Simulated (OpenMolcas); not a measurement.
# Re²⁺ among point charges: CASSCF and CASPT2 levels and susceptibility

How does a field of 4 point charges split the states of Re²⁺, and what χT follows?

The numbers are computed with OpenMolcas 26.06 (state-averaged CASSCF and CASPT2, spin-orbit coupling by RASSI with atomic mean-field integrals), except any that are marked as measured or tabulated.

### Step 1. Starting point

| Quantity | Value |
| --- | --- |
| Species | Re²⁺ (rhenium, Z = 75, 73 electrons) |
| Basis | ANO-RCC-VDZP [7s6p4d2f1g], 68 functions |
| Scalar Hamiltonian | DKH2, point nucleus |
| Inactive shells | 1s 2s 2p 3s 3p 3d 4s 4p 4d 4f 5s 5p |
| Active space | 5 electrons in 5 orbitals (5d) |
| Some configurations of this space | 5d5 |
| Orbitals | optimised for each spin and parity, averaged over all roots |

Outer shells as boxes (Hund's rule):

5d5
```
5d [↑ ][↑ ][↑ ][↑ ][↑ ]
```

The ion sits among 4 point charges of -1.3 e arranged as a tetrahedron (Td), 2.16 Å from the ion.

Each step is its own input file, run in one work folder so that later steps find the files of earlier ones. Labels, J, g values, rates, χT and fits are worked out afterwards by a script from the matrices that RASSI stores.

### Step 2. One- and two-electron integrals

Input file a.inp:

```
&GATEWAY
Coord
1

Re 0.0 0.0 0.0
Basis=ANO-RCC-VDZP
Group=NoSym
NoMove
AngMom=0.0 0.0 0.0
AMFI
XField
4 Angstrom 0
1.247077 1.247077 1.247077 -1.300000
1.247077 -1.247077 -1.247077 -1.300000
-1.247077 1.247077 -1.247077 -1.300000
-1.247077 -1.247077 1.247077 -1.300000
&SEWARD
```

Started as:

```bash
OMP_NUM_THREADS=1 MOLCAS_MEM=1689 MOLCAS_PROJECT=a pymolcas a.inp > a.log
```

The program printed:

```text
Basis set label: RE.ANO-RCC...7S6P4D2F1G.

      Electronic valence basis set:
      ------------------
      Associated Effective Charge  75.000000 au
      Associated Actual Charge     75.000000 au
      Nuclear Model: Point charge

      Shell  nPrim  nBasis  Cartesian Spherical Contaminant
         s      24       7        X
         p      21       6        X
         d      15       4                 X
         f      11       2                 X
         g       4       1                 X
                  Relativistic Douglas-Kroll-Hess integrals:
                    - DKH order of Hamiltonian: 2
                    - DKH order of Properties : 0
                  Atomic mean-field integrals
```

### Step 3. Reference wave functions, sextets, 1 root

Input file a.inp:

```
&RASSCF
FileOrb=start.orb
Symmetry=1
Spin=6
nActEl=5 0 0
Inactive=34
Ras2=5
CIRoot=1 1 1
SDav=1
CIMx=300
Iter=120 100
PrWF=0.3
OrbListing=Nothing
MaxOrb=0
>>> COPY $Project.JobIph JOB001
```

start.orb holds the contracted functions of the basis, ordered by shell, or the orbitals of the step before.

The program printed, cut to the lines that bear on the results:

```text
[...]
      Number of active orbitals                  5
[...]
      Spin quantum number                      2.5
[...]
      Active orbitals                            5
[...]
      Number of CSFs                             1
      Number of root(s) required                 1
[...]
      Convergence after 11 iterations
[...]
      Natural orbitals and occupation numbers for root  1
      sym 1:   1.000000   1.000000   1.000000   1.000000   1.000000
::    RASSCF root number  1 Total energy: -16678.36573373
```

### Step 4. CASSCF: quartets, 24 roots

Input file a.inp:

```
&RASSCF
FileOrb=start.orb
Symmetry=1
Spin=4
nActEl=5 0 0
Inactive=34
Ras2=5
CIRoot=24 24 1
SDav=24
CIMx=300
Iter=120 100
PrWF=0.3
OrbListing=Nothing
MaxOrb=0
>>> COPY $Project.JobIph JOB002
```

Started as:

```bash
OMP_NUM_THREADS=1 MOLCAS_MEM=1689 MOLCAS_PROJECT=a pymolcas a.inp > a.log
```

The program printed, cut to the lines that bear on the results:

```text
[...]
      Number of active orbitals                  5
[...]
      Spin quantum number                      1.5
[...]
      Active orbitals                            5
[...]
      Number of CSFs                            24
      Number of root(s) required                24
[...]
      Convergence after 10 iterations
[...]
      Natural orbitals and occupation numbers for root  1
      sym 1:   0.442375   1.569916   1.231135   0.765928   0.990646
      Natural orbitals and occupation numbers for root  2
      sym 1:   1.739911   1.058260   0.951848   0.986805   0.263176
      Natural orbitals and occupation numbers for root  3
      sym 1:   0.792630   0.985383   1.206120   0.421023   1.594845
::    RASSCF root number  1 Total energy: -16678.27210181
::    RASSCF root number  2 Total energy: -16678.27210181
::    RASSCF root number  3 Total energy: -16678.27210181
[...]
::    RASSCF root number 21 Total energy: -16678.19937760
::    RASSCF root number 22 Total energy: -16678.19714006
::    RASSCF root number 23 Total energy: -16678.19714006
::    RASSCF root number 24 Total energy: -16678.19714006
```

### Step 5. Reference wave functions, doublets, 75 roots

Input file a.inp:

```
&RASSCF
FileOrb=start.orb
Symmetry=1
Spin=2
nActEl=5 0 0
Inactive=34
Ras2=5
CIRoot=75 75 1
SDav=75
CIMx=300
Iter=120 100
PrWF=0.3
OrbListing=Nothing
MaxOrb=0
>>> COPY $Project.JobIph JOB003
```

The program printed, cut to the lines that bear on the results:

```text
[...]
      Number of active orbitals                  5
[...]
      Spin quantum number                      0.5
[...]
      Active orbitals                            5
[...]
      Number of CSFs                            75
      Number of root(s) required                75
[...]
      Convergence after  9 iterations
[...]
      Natural orbitals and occupation numbers for root  1
      sym 1:   0.293064   1.743711   0.280145   1.703380   0.979700
      Natural orbitals and occupation numbers for root  2
      sym 1:   0.276504   1.710539   0.983609   1.739239   0.290109
      Natural orbitals and occupation numbers for root  3
      sym 1:   0.276017   1.740961   0.987173   1.710663   0.285187
::    RASSCF root number  1 Total energy: -16678.23230726
::    RASSCF root number  2 Total energy: -16678.23230726
::    RASSCF root number  3 Total energy: -16678.23230726
[...]
::    RASSCF root number 27 Total energy: -16678.19104389
::    RASSCF root number 28 Total energy: -16678.19104389
::    RASSCF root number 29 Total energy: -16678.18896964
::    RASSCF root number 30 Total energy: -16678.18839277
```

### Step 6. State interaction with spin-orbit coupling

Input file a.inp:

```
&RASSI
NrOfJobIphs=3 1 24 75
1
1 2 3 4 5 6 7 8 9 10 11 12 13 14 15 16 17 18 19 20 21 22 23 24
1 2 3 4 5 6 7 8 9 10 11 12 13 14 15 16 17 18 19 20 21 22 23 24 25 26 27
28 29 30 31 32 33 34 35 36 37 38 39 40 41 42 43 44 45 46 47 48 49 50 51
52 53 54 55 56 57 58 59 60 61 62 63 64 65 66 67 68 69 70 71 72 73 74 75
IphNames
JOB001
JOB002
JOB003
EJob
SpinOrbit
DIPRint=1.0
SOCoupling=1000.0
Subsets=2
Property=9
'ANGMOM' 1 'ANGMOM' 2 'ANGMOM' 3 'MLTPL  1' 1 'MLTPL  1' 2 'MLTPL  1' 3
'AMFI' 1 'AMFI' 2 'AMFI' 3
SOProperty=3
'ANGMOM' 1 'ANGMOM' 2 'ANGMOM' 3
```

Started as:

```bash
OMP_NUM_THREADS=1 MOLCAS_MEM=1689 MOLCAS_PROJECT=a pymolcas a.inp > a.log
```

The program printed, cut to the lines that bear on the results:

```text
SPIN-FREE ENERGIES:
  (Shifted by EMIN (a.u.) =     -16678.3657337271)
 SF State       Relative EMIN(au)   Rel lowest level(eV)    D:o, cm**(-1)      L_eff
     1             0.0000000000        0.0000000000              0.0000         0.0
     2             0.0936319201        2.5478543420          20549.8311         3.5
     3             0.0936319201        2.5478543420          20549.8311         3.5
     4             0.0936319201        2.5478543420          20549.8311         3.5
     5             0.0980024206        2.6667817201          21509.0451         3.9
     6             0.0980024206        2.6667817201          21509.0451         3.9
     7             0.0980024206        2.6667817201          21509.0451         3.9
     8             0.0992983686        2.7020462613          21793.4728         4.0
     9             0.1009164669        2.7460769600          22148.6044         3.9
    10             0.1009164669        2.7460769600          22148.6044         3.9
[...]
Eigenvalues of complex Hamiltonian:
   -----------------------------------
  (Shifted by EMIN (a.u.) =     -16678.3657337271)
 SO State       Relative EMIN(au)   Rel lowest level(eV)    D:o, cm**(-1)     J-value
     1            -0.0080394962        0.0000000000              0.0000         1.6
     2            -0.0080394962        0.0000000000              0.0000         1.6
     3            -0.0080394962        0.0000000000              0.0000         2.4
     4            -0.0080394962        0.0000000000              0.0000         2.2
     5            -0.0080391831        0.0000085182              0.0687         2.0
     6            -0.0080391831        0.0000085182              0.0687         2.0
     7             0.0729202066        2.2030257427          17768.6009         1.9
     8             0.0729202066        2.2030257427          17768.6009         2.4
     9             0.0729202066        2.2030257427          17768.6009         2.3
    10             0.0729202066        2.2030257427          17768.6009         1.8
    11             0.0800335512        2.3965897113          19329.7996         2.7
[...]
```

These steps: 30 s of run time, 1 thread of Arm Neoverse V1, shared host.

States without spin-orbit coupling:

```tsv
state	degeneracy	E (cm-1)	free-ion L (%)
6A1	1	0	S (100)
4T1	3	20550	G (79)
4T2	3	21509	G (98)
4A1	1	21793	G (100)
4E	2	22149	G (100)
4T2	3	26192	D (95)
4T1	3	27091	P (79)
4E	2	27234	D (100)
2T2	3	29284	I (68)
2A2	1	30121	I (82)
2T1	3	30380	I (87)
2T2	3	31080	I (93)
2E	2	31291	I (92)
2A1	1	31356	I (100)
2T2	3	33764	D (52)
2E	2	35398	D (72)
4A2	1	36224	F (100)
2T1	3	36401	F (74)
4T1	3	36511	F (99)
4T2	3	37002	F (94)
2A2	1	37022	F (82)
2T2	3	37168	G (38)
2T1	3	38340	H (76)
2A1	1	38795	G (99)
```

With spin-orbit coupling:

| E (cm-1) | Degeneracy | Label | 2S+1 | g |
| --- | --- | --- | --- | --- |
| 0.0 | 4 | Γ8 | 6 |  |
| 0.1 | 2 | Γ7 | 6 | 3.29 3.29 3.29 |
| 17769 | 4 | Γ8 | 4 |  |
| 19330 | 2 | Γ7 | 4 | 1.30 1.30 1.30 |
| 20404 | 4 | Γ8 | 4 |  |
| 20427 | 2 | Γ6 | 4 | 0.23 0.23 0.23 |
| 20678 | 2 | Γ7 | 4 | 1.49 1.49 1.49 |
| 21403 | 4 | Γ8 | 4 |  |
| 21427 | 2 | Γ6 | 4 | 0.79 0.79 0.79 |
| 21712 | 4 | Γ8 | 4 |  |
| 21868 | 4 | Γ8 | 4 |  |
| 21985 | 2 | Γ7 | 4 | 0.04 0.04 0.04 |
| 22198 | 2 | Γ6 | 4 | 2.11 2.11 2.11 |
| 22713 | 4 | Γ8 | 4 |  |
| 23476 | 2 | Γ7 | 4 | 1.74 1.74 1.74 |
| 23844 | 4 | Γ8 | 4 |  |
| 24314 | 4 | Γ8 | 4 |  |
| 25653 | 2 | Γ7 | 4 | 3.82 3.82 3.82 |
| 25772 | 2 | Γ6 | 4 | 1.41 1.41 1.41 |
| 27055 | 4 | Γ8 | 4 |  |
| 28031 | 2 | Γ6 | 4 | 2.98 2.98 2.98 |
| 29006 | 4 | Γ8 | 2 |  |
| 29572 | 2 | Γ7 | 4 | 2.08 2.08 2.08 |
| 29714 | 4 | Γ8 | 2 |  |

The table of states holds 24 of 43 computed; the rest, higher up, is left out. Principal g values are given for doublets only; a zero marks a field direction without first-order Zeeman splitting.

Powder χT (cm³ K/mol): 4.25 at 2 K, 4.25 at 5 K, 4.25 at 10 K, 4.25 at 20 K, 4.25 at 50 K, 4.25 at 100 K, 4.25 at 150 K, 4.25 at 200 K, 4.25 at 250 K, 4.25 at 300 K.

A ligand-field fit to the states below 45000 cm-1 gives 10Dq = -2913 cm-1, B = 707 cm-1 and C = 2957 cm-1 (C/B = 4.18), with a deviation of 167 cm-1.

Orbitals of the lowest block (energies include the constant potential of the surroundings):

```tsv
shell	space	energy (hartree)	mean occupation	⟨r²⟩ (bohr²)
1s	inactive	-2642.2657	2.000	0.000416
2s	inactive	-463.1672	2.000	0.00679
2p	inactive	-405.8154	6.000	0.00563
3s	inactive	-109.0783	2.000	0.0443
3p	inactive	-91.7511	6.000	0.0450
3d	inactive	-71.2473	10.000	0.0377
4s	inactive	-23.4757	2.000	0.220
4p	inactive	-17.6578	6.000	0.248
4d	inactive	-10.0500	10.000	0.290
4f	inactive	-1.5778	14.000	0.405
5s	inactive	-3.0589	2.000	1.25
5p	inactive	-1.4828	6.000	1.67
5d	RAS2		5.000	3.95
```

(Continued in part 2 of 2.)
